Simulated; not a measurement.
# PH2Br: one candidate of a structure search, part 3 of 4

Where does this trial cell of PH2Br go when cell and atoms are let free?

DFT PBE+D3(BJ), scalar-relativistic, plane waves, PAW.

## 4. Another rough relaxation

The end of the coarse run is made exact in the group found at a tolerance of 0.06 Å and reduced to its primitive cell.

Input file input.yaml:

```yaml
crystal:
  lattice:
    - [2.8658548757, 0.0, 0.0]
    - [-1.4329274379, 2.4819031259, 0.0]
    - [0.0, 0.0, 6.9652329695]
  atoms:
    - { symbol: H, position: [0.6666666667, 0.3333333333, 0.1316913828] }
    - { symbol: H, position: [0.6666666667, 0.3333333333, 0.8683086172] }
    - { symbol: P, position: [0.0, 0.0, 0.0] }
    - { symbol: Br, position: [0.0, 0.0, 0.5] }
basis:
  ecutwfc: 420
kpoints:
  mp_grid: { grid: [6, 6, 4] }
hamiltonian:
  xc: pbe
  dispersion: d3bj
scf:
  occupations: { method: gaussian, width: 0.1 }
  lower_state_search: "off"
output:
  forces: true
  stress: true
  eigenvalues: true
relax:
  adjacent_minimum: "off"
  f_tol: 0.04
  max_steps: 70
  cell: { stress_tol: 0.4 }
```

The run is started by

```sh
$ dft run input.yaml --threads 1 --pin off --max-ram 2560MiB --backend cpu --events-out ev --progress --plain --runs-dir out
```

Log, cut to the lines that bear on the results:

```text
[...]
relax step   4: F+E_penalty+E_count = -3568.46695205 eV  Δ(F+E_penalty+E_count) = -5.148e-5 eV  max|allowed force component| = 3.297e-4 eV/Å  Δτ_max = 0.0000 Å  P = -0.012 GPa  Ω = 49.588 Å³  stress off target by 1.26e-2 GPa  SCF on the basis re-selected at this cell (its energy is not [...]
SCF converged after 7 iterations
Free energy (F): -3568.466952 eV
[...]
E sigma→0 (E₀):  -3568.460445 eV
[...]
    - [2.8693209824548638, 2.8902376063215517e-11, 0.0]
    - [-1.434660491252462, 2.484904862403184, 0.0]
    - [0.0, 0.0, 6.9548120493401955]
  atoms:
    - { symbol: H, position: [0.6666666666666665, 0.33333333333333337, 0.1306640484185879] }
    - { symbol: H, position: [0.6666666666666665, 0.33333333333333337, 0.8693359515814119] }
    - { symbol: P, position: [-2.7755575615628907e-17, 8.380683025978629e-33, 0.0] }
    - { symbol: Br, position: [-2.7755575615628926e-17, -1.1484639702169023e-32, 0.49999999999999994] }
```

Wall time 6 s (1 thread of Arm Neoverse V2, shared host); peak memory 0.3 GiB.

## 5. Final relaxation

The end of the coarse run is made exact in the group found at a tolerance of 0.06 Å and reduced to its primitive cell.

Input file input.yaml:

```yaml
crystal:
  lattice:
    - [2.8693209825, 0.0, 0.0]
    - [-1.4346604912, 2.4849048624, 0.0]
    - [0.0, 0.0, 6.9548120493]
  atoms:
    - { symbol: H, position: [0.6666666667, 0.3333333333, 0.1306640484] }
    - { symbol: H, position: [0.6666666667, 0.3333333333, 0.8693359516] }
    - { symbol: P, position: [0.0, 0.0, 0.0] }
    - { symbol: Br, position: [0.0, 0.0, 0.5] }
basis:
  ecutwfc: 420
kpoints:
  mp_grid: { grid: [18, 18, 8] }
hamiltonian:
  xc: pbe
  dispersion: d3bj
scf:
  occupations: { method: gaussian, width: 0.1 }
output:
  forces: true
  stress: true
  eigenvalues: true
  write_density: true
  write_potential: true
  elf: true
  volumetric_format: npy
relax:
  adjacent_minimum: "off"
  f_tol: 0.01
  max_steps: 80
  cell: { stress_tol: 0.05 }
```

The run is started by

```sh
$ dft run input.yaml --threads 1 --pin off --max-ram 2560MiB --backend cpu --events-out ev --progress --plain --runs-dir out
```

Log:

```text
Warning: RAYON_NUM_THREADS=1 ignored (pool sized by the plan → 1); use --threads N
[... 10 set-up lines as earlier in the session ...]
Crystal: 4 atoms, lattice volume = 49.588 Å³
Basis set: ecut = 420 eV, 971 PW (Γ), exchange–correlation on 40×40×96 points (8 copies of the dense FFT grid, shifted against one another)
Bands: 11, of which v1, the nominal top of the filled ones, is band 7 counted from 1 (6 counted from 0)
[... 1 set-up line as earlier in the session ...]
Space group: P-6m2 (ITA 187), of the structure as read, at distance tolerance 3.7e-5 Å
k-points: 185 of 2592 (time reversal used)
[... 10 set-up lines as earlier in the session ...]
SCF iter   1: F=—  HF=-3568.523304 eV  |F-HF|=—  |Δ(HF+E_count)|=         —  Δρ=1.50e-2  dr2=2.26e-1  ethr=1.77e-3  ⟨swp⟩=6.2  Hψ=15464  notcnv=0
preconditioner: auto → none  [metal: Δε(μ)=0.027 eV  Ē_g=10.541 eV  σ=0.100 eV  W_gap=0.15  n_scr=4 (ndim 8)  ℏωp=19.7 eV  f_vac=0.000  D(μ)=0.96/eV (n_scr^D=4)  sad-step TF]
SCF iter   2: F=—  HF=-3568.502469 eV  |F-HF|=—  |Δ(HF+E_count)|=   2.08e-2  Δρ=9.70e-3  dr2=1.32e-1  ethr=1.61e-3  ⟨swp⟩=1.1  Hψ=3542  notcnv=0
SCF iter   3: F=—  HF=-3568.482944 eV  |F-HF|=—  |Δ(HF+E_count)|=   1.95e-2  Δρ=1.61e-3  dr2=6.36e-4  ethr=9.43e-4  ⟨swp⟩=2.2  Hψ=2627  notcnv=0  defer=3
SCF iter   4: F=—  HF=-3568.483022 eV  |F-HF|=—  |Δ(HF+E_count)|=   7.79e-5  Δρ=3.40e-4  dr2=1.11e-4  ethr=4.54e-6  ⟨swp⟩=2.6  Hψ=4623  notcnv=0  defer=18
SCF iter   5: F=—  HF=-3568.483022 eV  |F-HF|=—  |Δ(HF+E_count)|=   3.93e-8  Δρ=4.73e-5  dr2=1.92e-6  ethr=7.96e-7  ⟨swp⟩=1.5  Hψ=2400  notcnv=0  defer=18
SCF iter   6: F=—  HF=-3568.483025 eV  |F-HF|=—  |Δ(HF+E_count)|=   3.16e-6  Δρ=5.99e-6  dr2=1.77e-8  ethr=7.14e-10  ⟨swp⟩=12.3  Hψ=19568  notcnv=0
SCF iter   7: F=-3568.483025 eV  HF=-3568.483025 eV  |F-HF|=1.84e-10  |Δ(HF+E_count)|=   7.10e-9  Δρ=9.93e-7  dr2=3.40e-10  ethr=1.26e-10  ⟨swp⟩=6.7  Hψ=12325  notcnv=0
SCF 1 converged in 7 iterations: F = -3568.483025 eV  dr2 = 3.40e-10
relax step   1: F+E_penalty+E_count = -3568.48302495 eV  Δ(F+E_penalty+E_count) = +0.000e0 eV  max|allowed force component| = 2.244e-2 eV/Å  Δτ_max = 0.0000 Å  P = +1.050 GPa  Ω = 49.588 Å³  (7 SCF iters, dr2 threshold 1.00e-7 eV, accepted)
Crystal: 4 atoms, lattice volume = 50.716 Å³
Basis set: ecut = 420 eV, 995 PW (Γ), exchange–correlation on 40×40×96 points (8 copies of the dense FFT grid, shifted against one another)
[... 2 set-up lines as earlier in the session ...]
iter 1 solved again at ethr=1.68e-4 eV; its pass at ethr=3.10e-3 eV (dr2=2.36e-2 eV) is discarded
SCF iter   1: F=—  HF=-3568.483740 eV  |F-HF|=—  |Δ(HF+E_count)|=         —  Δρ=2.72e-3  dr2=2.35e-2  ethr=1.68e-4  ⟨swp⟩=1.6  Hψ=16830  notcnv=0
preconditioner: auto → none  [metal: Δε(μ)=0.092 eV  Ē_g=10.369 eV  σ=0.100 eV  W_gap=0.45  n_scr=4 (ndim 8)  ℏωp=19.5 eV  f_vac=0.000  D(μ)=0.73/eV (n_scr^D=2)]
SCF iter   2: F=—  HF=-3568.480470 eV  |F-HF|=—  |Δ(HF+E_count)|=   3.27e-3  Δρ=9.04e-4  dr2=1.64e-3  ethr=1.68e-4  ⟨swp⟩=1.3  Hψ=2100  notcnv=0
SCF iter   3: F=—  HF=-3568.480165 eV  |F-HF|=—  |Δ(HF+E_count)|=   3.05e-4  Δρ=2.30e-4  dr2=3.29e-5  ethr=1.17e-5  ⟨swp⟩=2.1  Hψ=2785  notcnv=0
SCF iter   4: F=—  HF=-3568.480170 eV  |F-HF|=—  |Δ(HF+E_count)|=   5.45e-6  Δρ=5.74e-5  dr2=4.71e-6  ethr=2.35e-7  ⟨swp⟩=2.5  Hψ=3242  notcnv=0
iter 5 did not close the SCF: its close was put off for the readings that it lacked (scf_convergence_deferred on its scf_iter line)
SCF iter   5: F=-3568.480170 eV  HF=-3568.480170 eV  |F-HF|=1.45e-9  |Δ(HF+E_count)|=   3.00e-8  Δρ=1.26e-5  dr2=9.11e-8  ethr=3.37e-8  ⟨swp⟩=1.1  Hψ=2165  notcnv=0
SCF iter   6: F=-3568.480171 eV  HF=-3568.480171 eV  |F-HF|=2.70e-9  |Δ(HF+E_count)|=   4.89e-8  Δρ=2.72e-6  dr2=5.51e-9  ethr=6.51e-10  ⟨swp⟩=9.9  Hψ=17810  notcnv=0
SCF 2 converged in 6 iterations: F = -3568.480171 eV  dr2 = 5.51e-9
relax step   2: F+E_penalty+E_count = -3568.48017052 eV  Δ(F+E_penalty+E_count) = +2.854e-3 eV  max|allowed force component| = 1.574e-1 eV/Å  Δτ_max = 0.0273 Å  P = -0.401 GPa  Ω = 50.716 Å³  energy of the carried Pulay correction = -6.339e-4 eV  (6 SCF iters, dr2 threshold 4.00e-7 eV, rejected (line search))
Crystal: 4 atoms, lattice volume = 50.191 Å³
iter 1 solved again at ethr=3.17e-5 eV; its pass at ethr=3.10e-3 eV (dr2=4.43e-3 eV) is discarded
SCF iter   1: F=—  HF=-3568.486142 eV  |F-HF|=—  |Δ(HF+E_count)|=         —  Δρ=1.42e-3  dr2=4.39e-3  ethr=3.17e-5  ⟨swp⟩=2.5  Hψ=16536  notcnv=0
preconditioner: auto → none  [metal: Δε(μ)=0.034 eV  Ē_g=10.348 eV  σ=0.100 eV  W_gap=0.19  n_scr=4 (ndim 8)  ℏωp=19.6 eV  f_vac=0.000  D(μ)=0.76/eV (n_scr^D=2)]
SCF iter   2: F=—  HF=-3568.485650 eV  |F-HF|=—  |Δ(HF+E_count)|=   4.92e-4  Δρ=5.88e-4  dr2=4.24e-4  ethr=3.14e-5  ⟨swp⟩=1.1  Hψ=2063  notcnv=0
SCF iter   3: F=—  HF=-3568.485600 eV  |F-HF|=—  |Δ(HF+E_count)|=   5.04e-5  Δρ=1.06e-4  dr2=5.55e-6  ethr=3.03e-6  ⟨swp⟩=1.4  Hψ=2223  notcnv=0
SCF iter   4: F=—  HF=-3568.485604 eV  |F-HF|=—  |Δ(HF+E_count)|=   4.20e-6  Δρ=1.07e-5  dr2=6.02e-8  ethr=3.96e-8  ⟨swp⟩=2.3  Hψ=3296  notcnv=0
SCF iter   5: F=—  HF=-3568.485605 eV  |F-HF|=—  |Δ(HF+E_count)|=   7.48e-7  Δρ=1.88e-6  dr2=8.96e-10  ethr=4.30e-10  ⟨swp⟩=2.6  Hψ=3606  notcnv=0
SCF iter   6: F=—  HF=-3568.485605 eV  |F-HF|=—  |Δ(HF+E_count)|=   1.39e-9  Δρ=3.06e-7  dr2=1.04e-10  ethr=1.00e-12  ⟨swp⟩=10.0  Hψ=14309  notcnv=0
SCF iter   7: F=-3568.485605 eV  HF=-3568.485605 eV  |F-HF|=0.00e0  |Δ(HF+E_count)|=  2.27e-11  Δρ=4.42e-8  dr2=2.89e-12  ethr=1.00e-12  ⟨swp⟩=6.9  Hψ=9466  notcnv=0
SCF 3 converged in 7 iterations: F = -3568.485605 eV  dr2 = 2.89e-12
relax step   3: F+E_penalty+E_count = -3568.48560453 eV  Δ(F+E_penalty+E_count) = -2.580e-3 eV  max|allowed force component| = 2.737e-2 eV/Å  Δτ_max = 0.0013 Å  P = +0.109 GPa  Ω = 50.191 Å³  energy of the carried Pulay correction = -3.409e-4 eV  (7 SCF iters, accepted)
Crystal: 4 atoms, lattice volume = 50.353 Å³
iter 1 solved again at ethr=2.30e-6 eV; its pass at ethr=3.10e-3 eV (dr2=3.22e-4 eV) is discarded
SCF iter   1: F=—  HF=-3568.485743 eV  |F-HF|=—  |Δ(HF+E_count)|=         —  Δρ=3.89e-4  dr2=3.20e-4  ethr=2.30e-6  ⟨swp⟩=2.0  Hψ=15316  notcnv=0
preconditioner: auto → none  [metal: Δε(μ)=0.037 eV  Ē_g=10.361 eV  σ=0.100 eV  W_gap=0.20  n_scr=4 (ndim 8)  ℏωp=19.6 eV  f_vac=0.000  D(μ)=0.70/eV (n_scr^D=2)]
SCF iter   2: F=—  HF=-3568.485703 eV  |F-HF|=—  |Δ(HF+E_count)|=   4.00e-5  Δρ=1.59e-4  dr2=2.87e-5  ethr=2.28e-6  ⟨swp⟩=1.0  Hψ=2040  notcnv=0
SCF iter   3: F=—  HF=-3568.485704 eV  |F-HF|=—  |Δ(HF+E_count)|=   1.33e-6  Δρ=2.83e-5  dr2=2.05e-7  ethr=2.05e-7  ⟨swp⟩=1.6  Hψ=2246  notcnv=0
iter 4 did not close the SCF: its close was put off for the readings that it lacked (scf_convergence_deferred on its scf_iter line)
SCF iter   4: F=-3568.485704 eV  HF=-3568.485704 eV  |F-HF|=1.13e-9  |Δ(HF+E_count)|=   8.61e-8  Δρ=3.87e-6  dr2=4.01e-9  ethr=1.47e-9  ⟨swp⟩=2.5  Hψ=3635  notcnv=0
iter 5 did not close the SCF: its close was put off for the readings that it lacked (scf_convergence_deferred on its scf_iter line)
SCF iter   5: F=-3568.485704 eV  HF=-3568.485704 eV  |F-HF|=3.53e-10  |Δ(HF+E_count)|=   2.18e-9  Δρ=8.66e-7  dr2=4.88e-10  ethr=2.86e-11  ⟨swp⟩=2.1  Hψ=3350  notcnv=0
SCF iter   6: F=-3568.485704 eV  HF=-3568.485704 eV  |F-HF|=2.27e-12  |Δ(HF+E_count)|=  1.05e-10  Δρ=8.20e-8  dr2=1.68e-12  ethr=3.49e-12  ⟨swp⟩=7.1  Hψ=14460  notcnv=0
SCF 4 converged in 6 iterations: F = -3568.485704 eV  dr2 = 1.68e-12
relax step   4: F+E_penalty+E_count = -3568.48570445 eV  Δ(F+E_penalty+E_count) = -9.992e-5 eV  max|allowed force component| = 4.926e-3 eV/Å  Δτ_max = 0.0061 Å  P = +0.021 GPa  Ω = 50.353 Å³  energy of the carried Pulay correction = -4.316e-4 eV  (6 SCF iters, accepted)
Crystal: 4 atoms, lattice volume = 50.391 Å³
iter 1 solved again at ethr=1.32e-7 eV; its pass at ethr=3.10e-3 eV (dr2=1.85e-5 eV) is discarded
SCF iter   1: F=—  HF=-3568.485691 eV  |F-HF|=—  |Δ(HF+E_count)|=         —  Δρ=8.22e-5  dr2=1.86e-5  ethr=1.32e-7  ⟨swp⟩=2.8  Hψ=16409  notcnv=0
preconditioner: auto → none  [metal: Δε(μ)=0.044 eV  Ē_g=10.355 eV  σ=0.100 eV  W_gap=0.23  n_scr=4 (ndim 8)  ℏωp=19.6 eV  f_vac=0.000  D(μ)=0.71/eV (n_scr^D=2)]
SCF iter   2: F=—  HF=-3568.485694 eV  |F-HF|=—  |Δ(HF+E_count)|=   2.88e-6  Δρ=2.76e-5  dr2=1.47e-6  ethr=1.32e-7  ⟨swp⟩=1.0  Hψ=2046  notcnv=0
SCF iter   3: F=—  HF=-3568.485694 eV  |F-HF|=—  |Δ(HF+E_count)|=   6.45e-7  Δρ=5.11e-6  dr2=1.10e-8  ethr=1.05e-8  ⟨swp⟩=1.6  Hψ=2378  notcnv=0
iter 4 did not close the SCF: its close was put off for the readings that it lacked (scf_convergence_deferred on its scf_iter line)
SCF iter   4: F=-3568.485694 eV  HF=-3568.485694 eV  |F-HF|=3.64e-12  |Δ(HF+E_count)|=   2.09e-9  Δρ=8.17e-7  dr2=2.85e-10  ethr=7.88e-11  ⟨swp⟩=2.4  Hψ=3440  notcnv=0
iter 5 did not close the SCF: its close was put off for the readings that it lacked (scf_convergence_deferred on its scf_iter line)
SCF iter   5: F=-3568.485694 eV  HF=-3568.485694 eV  |F-HF|=8.19e-12  |Δ(HF+E_count)|=  1.64e-10  Δρ=1.59e-7  dr2=1.59e-11  ethr=2.04e-12  ⟨swp⟩=2.4  Hψ=3469  notcnv=0
SCF iter   6: F=-3568.485694 eV  HF=-3568.485694 eV  |F-HF|=9.09e-13  |Δ(HF+E_count)|=    0.00e0  Δρ=3.74e-8  dr2=9.28e-13  ethr=1.00e-12  ⟨swp⟩=6.4  Hψ=12338  notcnv=0
SCF 5 converged in 6 iterations: F = -3568.485694 eV  dr2 = 9.28e-13
relax step   5: F+E_penalty+E_count = -3568.48569371 eV  Δ(F+E_penalty+E_count) = +1.074e-5 eV  max|allowed force component| = 3.553e-4 eV/Å  Δτ_max = 0.0000 Å  P = +0.001 GPa  Ω = 50.391 Å³  energy of the carried Pulay correction = -4.527e-4 eV  (6 SCF iters, accepted)
[... 1 set-up line as earlier in the session ...]
iter 1 solved again at ethr=1.96e-7 eV; its pass at ethr=3.10e-3 eV (dr2=2.74e-5 eV) is discarded
SCF iter   1: F=—  HF=-3568.486108 eV  |F-HF|=—  |Δ(HF+E_count)|=         —  Δρ=9.11e-5  dr2=1.44e-7  ethr=1.96e-7  ⟨swp⟩=4.3  Hψ=22784  notcnv=0
preconditioner: auto → none  [metal: Δε(μ)=0.044 eV  Ē_g=10.354 eV  σ=0.100 eV  W_gap=0.24  n_scr=4 (ndim 8)  ℏωp=19.6 eV  f_vac=0.000  D(μ)=0.71/eV (n_scr^D=2)]
SCF iter   2: F=—  HF=-3568.486152 eV  |F-HF|=—  |Δ(HF+E_count)|=   4.36e-5  Δρ=4.56e-5  dr2=3.49e-8  ethr=1.03e-9  ⟨swp⟩=2.7  Hψ=3657  notcnv=0
SCF iter   3: F=—  HF=-3568.486164 eV  |F-HF|=—  |Δ(HF+E_count)|=   1.26e-5  Δρ=1.52e-6  dr2=5.62e-10  ethr=2.49e-10  ⟨swp⟩=2.1  Hψ=3017  notcnv=0
iter 4 did not close the SCF: its close was put off for the readings that it lacked (scf_convergence_deferred on its scf_iter line)
SCF iter   4: F=-3568.486164 eV  HF=-3568.486164 eV  |F-HF|=1.77e-11  |Δ(HF+E_count)|=   9.48e-9  Δρ=2.16e-7  dr2=1.90e-11  ethr=4.02e-12  ⟨swp⟩=2.4  Hψ=3273  notcnv=0
iter 5 did not close the SCF: its close was put off for the readings that it lacked (scf_convergence_deferred on its scf_iter line)
SCF iter   5: F=-3568.486164 eV  HF=-3568.486164 eV  |F-HF|=9.09e-13  |Δ(HF+E_count)|=  2.82e-11  Δρ=3.79e-8  dr2=4.21e-13  ethr=1.00e-12  ⟨swp⟩=1.1  Hψ=2061  notcnv=0
iter 6 did not close the SCF: its close was put off for the readings that it lacked (scf_convergence_deferred on its scf_iter line)
SCF iter   6: F=-3568.486164 eV  HF=-3568.486164 eV  |F-HF|=4.55e-13  |Δ(HF+E_count)|=  2.73e-12  Δρ=4.80e-9  dr2=1.07e-14  ethr=1.00e-12  ⟨swp⟩=1.0  Hψ=2036  notcnv=0
iter 7 did not close the SCF: its close was put off for the readings that it lacked (scf_convergence_deferred on its scf_iter line)
SCF iter   7: F=-3568.486164 eV  HF=-3568.486164 eV  |F-HF|=0.00e0  |Δ(HF+E_count)|=  4.55e-13  Δρ=1.27e-9  dr2=7.62e-16  ethr=1.00e-12  ⟨swp⟩=1.0  Hψ=2036  notcnv=0
SCF iter   8: F=-3568.486164 eV  HF=-3568.486164 eV  |F-HF|=9.09e-13  |Δ(HF+E_count)|=    0.00e0  Δρ=1.23e-9  dr2=5.09e-16  ethr=1.00e-12  ⟨swp⟩=4.8  Hψ=10115  notcnv=0
SCF 6 converged in 8 iterations: F = -3568.486164 eV  dr2 = 5.09e-16
relax step   6: F+E_penalty+E_count = -3568.48616418 eV  Δ(F+E_penalty+E_count) = -4.705e-4 eV  max|allowed force component| = 1.756e-4 eV/Å  Δτ_max = 0.0000 Å  P = +0.008 GPa  Ω = 50.391 Å³  stress off target by 1.79e-2 GPa  SCF on the basis re-selected at this cell (its energy is not comparable with the rows above)  (8 SCF iters)
basis re-selected at this cell: Δ(F+E_penalty+E_count) = -4.705e-4 eV, ΔP = +0.007 GPa vs the last step (what re-selecting the basis moved, of the pressure what is left beyond the Pulay correction that the steps carried, after the strain that the cell walked since its last selection, with what the two solves' SCF thresholds leave and, on support functions, any second-order correction that the steps lacked; it is no measure of the basis error at this ecutwfc). This SCF's stress stands 1.79e-2 GPa from its target on what of the cell is left free (relax.cell.stress_tol is 5.00e-2 GPa) and its largest allowed force component is 1.76e-4 eV/Å (relax.f_tol is 1.00e-2 eV/Å): within both
SCF converged after 8 iterations
Free energy (F): -3568.486164 eV
Harris-Foulkes:  -3568.486164 eV  (|F-HF|=9.09e-13)
Internal energy: -3568.482614 eV  (E = F + TS)
E sigma→0 (E₀):  -3568.484389 eV
Entropy (-TS):   -0.003550 eV (-0.888 meV/atom)
Fermi energy:    6.007692 eV
--- Per-component energies (eV) ---
  E_band       = -6.056910
  E_kinetic    = 227.095233
  E_local      = -253.508952  (includes V_loc(G=0)·N_el)
  E_nonlocal   = 106.643717
  E_hartree    = 59.426352
  E_xc         = -341.466825
  E_vxc        = -184.704055  (∫ρ·V_xc dr)
  E_paw        = -2817.032919  (= ΣΔE_a)
  E_vpaw       = -20.433566  (= ΣTr[D̂ρ^β])
  E_aug_tail   = -0.001990  (compensation charges beyond the density's cutoff)
  E_ewald      = -548.848519
  E_disp       = -0.788711  (pairwise vdW)
  E_smearing   = -0.003550  (= −TS)
  E_closure    = 0.000000  (closes the sum)
  Σ components = -3568.486164   (vs F -3568.486164, Δ=0.00e0)
--- Forces (eV/Å), atoms counted from 1 ---
  atom   1  H      0.00000000    -0.00000000     0.00017556
  atom   2  H      0.00000000     0.00000000    -0.00017556
  atom   3  P     -0.00000000    -0.00000000     0.00000000
  atom   4  Br     0.00000000     0.00000000    -0.00000000
  max |Σ_I F_I| component: 3.32e-16 eV/Å
--- Stress (GPa, compression-positive) ---
        0.003273      -0.000000       0.000000
       -0.000000       0.003273       0.000000
        0.000000       0.000000       0.017900
  P = ⅓ Tr σ = 0.0081 GPa (0.081 kbar)
--- Band table (eV; the first three rows and the last of 185) ---
  k-point 0: bands = ["-10.9040", "-8.7983", "-1.5108", "2.5839", "7.9199", "7.9199", "8.3974", "9.9118", "9.9118", "11.9955", "14.8311"]
  k-point 1: bands = ["-10.9005", "-8.8080", "-1.4379", "2.4076", "7.9207", "7.9207", "8.6283", "9.9101", "9.9101", "12.0465", "14.7998"]
  k-point 2: bands = ["-10.8921", "-8.8316", "-1.2416", "1.9891", "7.9224", "7.9224", "9.1782", "9.9060", "9.9060", "12.2331", "14.6903"]
  k-point 184: bands = ["-7.8445", "-2.6991", "-2.4267", "1.1240", "1.2288", "1.6261", "4.4306", "4.4656", "5.4812", "11.8008", "12.4444"]
--- Relaxed structure (5 steps of the walk, 4 accepted, 1 SCFs on fresh bases) ---
  F+E_penalty+E_count = -3568.48616418 eV   max|allowed force component| = 1.756e-4 eV/Å   (the final SCF, on the basis selected at the relaxed cell)
  cell:  # Å, volume = 50.3908 Å³
    - [2.8868587809464077, -2.90438813750829e-11, -5.308056446678452e-19]
    - [-1.443429390448051, 2.500093041452287, 2.654028223292971e-19]
    - [-1.286594813173544e-18, -1.9444637244795113e-33, 6.9818347002541215]
  atoms:
    - { symbol: H, position: [0.6666666666666667, 0.33333333333333337, 0.1295902779943109] }
    - { symbol: H, position: [0.6666666666666667, 0.33333333333333337, 0.8704097220056893] }
    - { symbol: P, position: [-2.7755575615628914e-17, 4.771412539568902e-33, -3.8729512072720526e-20] }
    - { symbol: Br, position: [-2.775557561562892e-17, -6.699353849972122e-33, 0.5000000000000001] }
```

It took 75 s on 1 thread of Arm Neoverse V2, shared host; peak memory 0.43 GiB.

Relaxation path:

| step | energy from step 1 (eV/cell) | largest force component (eV/Å) | pressure (GPa) | volume (Å³) |
| --- | --- | --- | --- | --- |
| 1 | 0.0000 | 0.0224 | 1.05 | 49.59 |
| 2 | 0.0029 | 0.1574 | -0.40 | 50.72 |
| 3 | -0.0026 | 0.0274 | 0.11 | 50.19 |
| 4 | -0.0027 | 0.0049 | 0.02 | 50.35 |
| 5 | -0.0027 | 0.0004 | 0.00 | 50.39 |
| 6 | -0.0031 | 0.0002 | 0.01 | 50.39 |

Step 1 is the start. Step 6 repeats the geometry before it on a plane-wave basis chosen anew for that cell, so its energy need not be comparable with the rows above. Step 2 was tried and not accepted.

|  | before | after | change |
| --- | --- | --- | --- |
| a (Å) | 2.869 | 2.887 | +0.6 % |
| b (Å) | 2.869 | 2.887 | +0.6 % |
| c (Å) | 6.955 | 6.982 | +0.4 % |
| volume (Å³/atom) | 12.40 | 12.60 | +1.6 % |
| shortest distance (Å) | 1.817 | 1.810 | -0.4 % |
| space group (0.01 Å) | P-6m2 | P-6m2 | same |

The run keeps the 12 symmetry operations of the start, so it could not have lowered the symmetry.

Density in a lattice plane of the grid's cell (edges 2.89 and 6.98 Å, at 0.000 of the third edge), which holds P and Br.

Ten even steps from ' ' (0.03 e/Å³) to '@' (1.21 e/Å³):
```
::--++--::..::--++--
======::......::====
::::..............::
                    
                    
....              ..
==--::..      ..::--
@@@@**--..  ..--**@@
++##@@++::..::++@@##
  ==@@**::..::**@@==
++##@@++::..::++@@##
@@@@**--..  ..--**@@
==--::..      ..::--
....              ..
                    
                    
::::..............::
======::......::====
::--++--::..::--++--
  ..++==::..::==++..
```
Columns run along the first of these edges and rows up along the second, over one cell in 10 and 20 even steps from the bottom left corner. Atoms in the plane (fractional): P at (1.00, 1.00), Br at (1.00, 0.50).

ELF in the same plane.

Ten even steps from '0' (0.00) to '9' (0.90):
```
0387434783
7887545788
7765444567
2222222122
0000000000
5531000135
9986202689
9998414899
1389525983
0069636960
1389525983
9998414899
9986202689
5531000135
0000000000
2222222122
7765444567
7887545788
0387434783
0067424760
```
Columns run along the first of these edges and rows up along the second, over one cell in 10 and 20 even steps from the bottom left corner. Atoms in the plane (fractional): P at (1.00, 1.00), Br at (1.00, 0.50).

Both are smooth fields of the valence electrons: close to the nuclei they are not physical.

Outside the cores ELF peaks at 1.00 at H; 0.91 in the shell around Br, 0.9 Å from Br; 0.83 on the P–H line, 0.8 Å from P.

[end of part 3 of 4]
